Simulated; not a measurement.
# PtS: O on a S site, part 2 of 3

What does O on a S site do to the electrons of PtS (P4_2/mmc host)? The defect is relaxed in a supercell and its densities are compared with the perfect crystal's.

DFT PBE, scalar-relativistic, plane waves, PAW. Earlier steps stand in the parts before.

## Step 4: The neutral defect

Input file input.yaml:

```yaml
crystal:
  lattice:
    - [-6.988923, -6.988923, 0.0]
    - [6.988923, -6.988923, 0.0]
    - [0.0, 6.988923, 12.232588]
  atoms:
    - { symbol: Pt, position: [3.42043e-05, 0.2501342224, 0.2496961245] }
    - { symbol: Pt, position: [0.7471577427, 0.0073562249, 0.2545836108], spin: 0.2 }
    - { symbol: Pt, position: [0.0002045227, 0.2497286753, 0.7500258109] }
    - { symbol: Pt, position: [0.7524387458, 0.0027284591, 0.748422979] }
    - { symbol: Pt, position: [-0.0038324718, 0.7453944145, 0.7484161066] }
    - { symbol: Pt, position: [0.5073839682, 0.2472131153, 0.2545973237], spin: 0.2 }
    - { symbol: Pt, position: [0.7500285652, 0.4999981747, 0.7500193569] }
    - { symbol: Pt, position: [-0.0018221834, 0.7528853876, 0.2510792918] }
    - { symbol: Pt, position: [0.2496421129, -0.0004175203, 0.24970871] }
    - { symbol: Pt, position: [0.5029393877, 0.2521656927, 0.7484138915] }
    - { symbol: Pt, position: [0.7500712128, 0.499999578, 0.2497087068] }
    - { symbol: Pt, position: [0.2502489524, -0.0007020023, 0.7495793904] }
    - { symbol: Pt, position: [0.4995191228, 0.7499771644, 0.7496073981] }
    - { symbol: Pt, position: [0.245667745, 0.4959590628, 0.7484181961] }
    - { symbol: Pt, position: [0.4995884533, 0.7496776357, 0.2496909713] }
    - { symbol: Pt, position: [0.2528311801, 0.49813629, 0.2510501117] }
    - { symbol: Pt, position: [0.8675982906, 0.3673752701, 0.4952988048], spin: 0.2 }
    - { symbol: Pt, position: [0.6277710994, 0.1275948108, 0.4953232692], spin: 0.2 }
    - { symbol: Pt, position: [0.8754996918, 0.3754836292, 0.0003231644] }
    - { symbol: Pt, position: [0.625075716, 0.1249752046, -0.0001161686] }
    - { symbol: Pt, position: [0.8721658175, 0.8788255576, 0.0014889768] }
    - { symbol: Pt, position: [0.3749936847, 0.3752720913, 0.5002056478] }
    - { symbol: Pt, position: [0.6227404968, 0.629338492, 0.0015012285] }
    - { symbol: Pt, position: [0.8753940675, 0.8748679734, 0.5002015296] }
    - { symbol: Pt, position: [0.1252763584, 0.1248119356, 0.500197957] }
    - { symbol: Pt, position: [0.3789290726, 0.372058574, 0.0014814573] }
    - { symbol: Pt, position: [0.6248594351, 0.6252405436, 0.500198946] }
    - { symbol: Pt, position: [0.1295172478, 0.1225556826, 0.0015010185] }
    - { symbol: Pt, position: [0.3748083218, 0.8747949274, -0.0001071491] }
    - { symbol: Pt, position: [0.1248337858, 0.6247216478, 0.0003083098] }
    - { symbol: Pt, position: [0.3767856154, 0.876598024, 0.4988408115] }
    - { symbol: Pt, position: [0.1220611308, 0.6219510896, 0.4988661597] }
    - { symbol: O, position: [0.6874795517, 0.1873947489, 0.3749575993], spin: 0.2 }
    - { symbol: S, position: [0.9376356454, 0.4374125266, 0.8750917517] }
    - { symbol: S, position: [0.6884091112, 0.1881786372, 0.8741834688] }
    - { symbol: S, position: [0.9340062524, 0.4339953273, 0.3737119819] }
    - { symbol: S, position: [0.6867811754, 0.6889804781, 0.8757395894] }
    - { symbol: S, position: [0.9352652147, 0.9408983702, 0.3761979005] }
    - { symbol: S, position: [0.1874554529, 0.1874880363, 0.3749531887] }
    - { symbol: S, position: [0.4376269603, 0.4373824421, 0.8749563344] }
    - { symbol: S, position: [0.6874568469, 0.6874736234, 0.3749485927] }
    - { symbol: S, position: [0.9376268718, 0.9373810709, 0.8749618637] }
    - { symbol: S, position: [0.1892204646, 0.1865174909, 0.8757248268] }
    - { symbol: S, position: [0.4408792036, 0.4352888591, 0.3761927141] }
    - { symbol: S, position: [0.1859467188, 0.6857146715, 0.8741708262] }
    - { symbol: S, position: [0.4395876789, 0.9395757702, 0.3737060918] }
    - { symbol: S, position: [0.1874090179, 0.687393597, 0.3749528443] }
    - { symbol: S, position: [0.4374846194, 0.9372709305, 0.8748195467] }
    - { symbol: S, position: [0.5631279023, 0.0631541264, 0.1263451989] }
    - { symbol: S, position: [0.8118576549, 0.3116069264, 0.6235557557] }
    - { symbol: S, position: [0.5667760564, 0.0665287054, 0.6201775397] }
    - { symbol: S, position: [0.8124941675, 0.3125245318, 0.1246870696] }
    - { symbol: S, position: [0.5625216437, 0.5626783884, 0.6252208073] }
    - { symbol: S, position: [0.8082350069, 0.8215078279, 0.1297307614] }
    - { symbol: S, position: [0.0626692273, 0.0626683812, 0.1253113929] }
    - { symbol: S, position: [0.3123962228, 0.3121600303, 0.6245949205] }
    - { symbol: S, position: [0.5626734213, 0.5626716845, 0.1253083885] }
    - { symbol: S, position: [0.8124029744, 0.8121643962, 0.624596959] }
    - { symbol: S, position: [0.062901923, 0.0622916273, 0.6252161159] }
    - { symbol: S, position: [0.3215337768, 0.3082117123, 0.1297223519] }
    - { symbol: S, position: [0.0534837956, 0.5532460791, 0.6201907531] }
    - { symbol: S, position: [0.3121113462, 0.8121379092, 0.1246917817] }
    - { symbol: S, position: [0.0632804288, 0.5633062331, 0.1266219517] }
    - { symbol: S, position: [0.3116981532, 0.8114450648, 0.6232899792] }
magnetization:
  spin_polarized: true
basis:
  ecutwfc: 420
  fft_grid_basis: typed
kpoints:
  mp_grid: { grid: [1, 1, 1] }
hamiltonian:
  xc: pbe
  pseudopotentials: { kind: paw }
scf:
  occupations: { method: gaussian, width: 0.05 }
output:
  forces: true
  stress: false
  eigenvalues: true
  bader: true
  write_density: true
  volumetric_format: npy
  populations: true
```

Run with:

```console
dft run input.yaml --threads 8 --pin off --max-ram 16384MiB --backend cpu --events-out ev --progress --plain --runs-dir out
```

Log, cut to the lines that bear on the results:

```text
Warning: RAYON_NUM_THREADS=8 ignored (pool sized by the plan → 8); use --threads N
[...]
Pseudopotentials: kind: paw
Pseudopotential: Pt, paw, valence charge 18, recommended cutoff 420 eV (normal), Pt.paw
Pseudopotential: O, paw, valence charge 6, recommended cutoff 420 eV (normal), O.paw
Pseudopotential: S, paw, valence charge 6, recommended cutoff 420 eV (normal), S.paw
Functional definition: PBE
[...]
Crystal: 64 atoms, lattice volume = 1195.003 Å³
Basis set: ecut = 420 eV, 23349 PW (Γ), exchange–correlation on 144×144×192 points (8 copies of the dense FFT grid, shifted against one another)
[...]
WARN: the starting moments were not kept: the SCF closed with an absolute magnetisation of 1.2e-6 μB, where they sum to 1 μB in size (5 sites). That is at most 0.1 of that sum. Measured as dr2_m measures the in/out step, that magnetisation stands 4.4e-14 eV from none, at or under the [...]
    50      S     -0.2358     0.0091     0.0000
    51      S     -0.2732     0.0089     0.0000
    52      S     -0.2733     0.0089     0.0000
    53      S     -0.2359     0.0091     0.0000
    54      S     -0.2734     0.0091     0.0000
    55      S     -0.2734     0.0091     0.0000
    56      S     -0.2734     0.0091     0.0000
    57      S     -0.2734     0.0091     0.0000
    58      S     -0.2732     0.0089     0.0000
    59      S     -0.2358     0.0091     0.0000
    60      S     -0.2359     0.0091     0.0000
    61      S     -0.2733     0.0089     0.0000
    62      S     -0.2857     0.0088     0.0000
    63      S     -0.2857     0.0088     0.0000
  estimated error of the sums over rays = 6.2e-4 e
```

Run time: 2 min. Hardware: 8 threads of Arm Neoverse V2, shared host; peak memory 3.1 GiB.

Density of the defect cell less that of the perfect one in a lattice plane of the grid's cell (edges 9.88 and 9.88 Å, at 0.374 of the third edge), which holds O and S.

Values in e/Å³, 12 rows by 12 columns:
```
-0.04 -0.01  0.00  0.00 -0.04  0.09  0.01  0.01  0.00  0.00  0.03  0.01
-0.03  0.00  0.00  0.00 -0.01 -0.04 -0.01  0.00  0.00  0.00  0.00 -0.03
 0.00  0.00  0.00  0.00  0.00  0.00  0.00  0.00  0.00  0.00  0.00  0.00
 0.00  0.00  0.00  0.00  0.00  0.00  0.00  0.00  0.00  0.00  0.00  0.00
 0.00  0.00  0.00  0.00  0.00 -0.01  0.00  0.00  0.00  0.00  0.00 -0.01
-0.07  0.00  0.00  0.00 -0.03 -0.04 -0.01  0.00  0.00  0.00  0.00 -0.03
-0.03 -0.01  0.00  0.00 -0.03  0.01  0.04  0.01  0.00  0.00  0.05 -0.09
 0.00  0.00  0.00  0.00  0.00  0.03  0.05 -0.01 -0.05 -0.04  0.02  0.05
 0.00  0.00  0.00  0.00  0.00  0.00  0.00 -0.14  0.53 -0.14 -0.04  0.00
 0.00  0.00  0.00  0.00  0.00  0.00 -0.01 -0.18  4.73  0.54 -0.05  0.00
 0.00  0.00  0.00  0.00  0.00  0.01  0.01 -0.06 -0.18 -0.14 -0.01  0.01
-0.01  0.00  0.00  0.00 -0.01  0.01  0.09  0.01 -0.01  0.00  0.05  0.04
```
Columns run along the first of these edges and rows up along the second, over one cell in 12 and 12 even steps from the bottom left corner. Atoms in the plane (fractional): O at (0.69, 0.19), S at (0.93, 0.43), S at (0.94, 0.94), S at (0.19, 0.19), S at (0.69, 0.69), S at (0.44, 0.44), S at (0.44, 0.94), S at (0.19, 0.69).

## Step 5: Energy-resolved densities of the defect cell

input.yaml: that of step 4 with these lines changed.

```diff
@@ -7,3 +7,3 @@
     - { symbol: Pt, position: [3.42043e-05, 0.2501342224, 0.2496961245] }
-    - { symbol: Pt, position: [0.7471577427, 0.0073562249, 0.2545836108], spin: 0.2 }
+    - { symbol: Pt, position: [0.7471577427, 0.0073562249, 0.2545836108] }
     - { symbol: Pt, position: [0.0002045227, 0.2497286753, 0.7500258109] }
@@ -11,3 +11,3 @@
     - { symbol: Pt, position: [-0.0038324718, 0.7453944145, 0.7484161066] }
-    - { symbol: Pt, position: [0.5073839682, 0.2472131153, 0.2545973237], spin: 0.2 }
+    - { symbol: Pt, position: [0.5073839682, 0.2472131153, 0.2545973237] }
     - { symbol: Pt, position: [0.7500285652, 0.4999981747, 0.7500193569] }
@@ -22,4 +22,4 @@
     - { symbol: Pt, position: [0.2528311801, 0.49813629, 0.2510501117] }
-    - { symbol: Pt, position: [0.8675982906, 0.3673752701, 0.4952988048], spin: 0.2 }
-    - { symbol: Pt, position: [0.6277710994, 0.1275948108, 0.4953232692], spin: 0.2 }
+    - { symbol: Pt, position: [0.8675982906, 0.3673752701, 0.4952988048] }
+    - { symbol: Pt, position: [0.6277710994, 0.1275948108, 0.4953232692] }
     - { symbol: Pt, position: [0.8754996918, 0.3754836292, 0.0003231644] }
@@ -38,3 +38,3 @@
     - { symbol: Pt, position: [0.1220611308, 0.6219510896, 0.4988661597] }
-    - { symbol: O, position: [0.6874795517, 0.1873947489, 0.3749575993], spin: 0.2 }
+    - { symbol: O, position: [0.6874795517, 0.1873947489, 0.3749575993] }
     - { symbol: S, position: [0.9376356454, 0.4374125266, 0.8750917517] }
@@ -82,2 +82,3 @@
   occupations: { method: gaussian, width: 0.05 }
+  n_extra_bands: 23
 output:
@@ -86,5 +87,23 @@
   eigenvalues: true
-  bader: true
-  write_density: true
+  bader: false
+  write_density: false
   volumetric_format: npy
   populations: true
+  band_densities:
+    - { e_range: [-0.79, -0.18] }
+    - { e_range: [0.17, 0.78] }
+    - { e_range: [0.15, 0.21] }
+    - { e_range: [-0.22, -0.16] }
+    - { e_range: [-0.74, -0.36] }
+    - { e_range: [1.01, 1.47] }
+  dos:
+    e_range: [-30, 8]
+    de: 0.02
+    method: { smearing: { sigma: 0.03, scheme: gaussian } }
+    projected: { site_lists: { O: [O], Pt: [Pt], S: [S] } }
+checkpoint:
+  read: start.run
+  write: ck
+  compress: false
+  write_wavefunctions: false
+  write_every: 100000
```

Run with:

```console
dft run input.yaml --threads 8 --pin off --max-ram 16384MiB --backend cpu --events-out ev --progress --plain --runs-dir out
```

Log, cut to the lines that bear on the results:

```text
Warning: checkpoint.read: spin seed differs: saved 174b0324781e…, current ec00cef56297…; the loaded state replaces the seed-built initial guess (but the starting_ns of a DFT+U solve that opens without the state's occupation matrices), so the run may converge into the producing seed's [...]
Warning: RAYON_NUM_THREADS=8 ignored (pool sized by the plan → 8); use --threads N
scf.n_extra_bands = 23 over 384 filled bands (N_el = 768.0): the run solves 407 bands
[...]
[... 2 set-up lines as earlier in the session ...]
[...]
  spilling = 0.006789 (of n_electrons = 768.000000)
--- Band densities, each state counted as filled ---
  window                                       electrons  max residual (eV)  cut levels
  e_range: [-0.79, -0.18]          12.000000 + 12.000000             5.1e-6           0
  e_range: [0.17, 0.78]              1.000000 + 1.000000             3.9e-6           0
  e_range: [0.15, 0.21]              1.000000 + 1.000000             3.9e-6           0
  e_range: [-0.22, -0.16]            2.000000 + 2.000000             3.2e-6           0
  e_range: [-0.74, -0.36]          10.000000 + 10.000000             5.1e-6           0
  e_range: [1.01, 1.47]            15.000000 + 15.000000             3.6e-6           0
```

It took 2 min on 8 threads of Arm Neoverse V2, shared host; peak memory 4.3 GiB.

A state near the Fermi level.

- Its character is Pt 5d (75 %), Pt 6s (15 %) and S 3p (10 %).
- The window holds 4 spin-orbitals, filled.
- The perfect supercell's gap is 0.5 eV at this level.

[end of part 2 of 3]
